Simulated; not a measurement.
**MoPd under changes of volume**

One of the cells (15.492 Å³/atom); the others are scaled copies at fixed shape and fractional positions:

```
Pd Mo
1.0
     1.38767    0.80117    4.64477
    -1.38767    0.80117    4.64477
     0.00000   -1.60234    4.64477
Pd Mo
1 1
Direct
  0.50000 0.50000 0.50000
  0.00000 0.00000 0.00000
```

The cell comes from a database or a generator and needn't be the stable form of this composition.

* Program: an electronic-structure code
* Functional: PBE0
* Potentials or basis: built-in PAW
* Cutoff: 420 eV (not typed: the program's choice for these potentials)
* k mesh: 6 × 6 × 6
* Occupations: fermi-dirac, width 0.05 eV
* Spin: no spin polarisation

| volume (Å³/atom) | energy over the lowest point (meV/atom) | pressure (GPa) |
| --- | --- | --- |
| 14.562 | 5.35 | 5.6 |
| 14.872 | 0.00 | 0.1 |
| 15.182 | 4.71 | -4.8 |
| 15.492 | ? | ? |
| 15.801 | 39.87 | -13.1 |
| 16.111 | 68.46 | -16.5 |
| 16.421 | 103.30 | -19.5 |

Q: What does the run at 15.492 Å³/atom give?

A: Energy over the lowest point 18.33 meV/atom; pressure -9.2 GPa.

Worked out: A Birch-Murnaghan fit of order 3 (a polynomial in V^(-2/3)) to the other rows has its minimum at 14.88 Å³/atom with B0 = V·E''(V) = 249 GPa and B' = 4.7 at fixed shape and positions, which overstates the stiffness. It gives 18.37 meV/atom at 15.492 Å³/atom, against the run's 18.33, and -dE/dV = -9.2 GPa, against -9.2.

Energies are extrapolated to zero smearing.

Caveats: all runs use coarse meshes; the PAW data sets come from PBE, with cores solved anew for the run's functional, which leaves a small shift of forces and pressure; the thresholds are loose for stress.

Timing: 7 timed runs behind this (PBE0 single point; inputs of 2 atoms) took 78 s to 1.7 min of wall time each (median 91 s), on 2 threads of Intel Xeon at 2.5 GHz (Skylake/Cascade Lake). Launch command: `dft run input.yaml --threads 2 --pin off --max-ram 5632MiB --backend cpu --events-out ev --progress --plain --runs-dir out`. The hosts were shared, and the program was a development build.
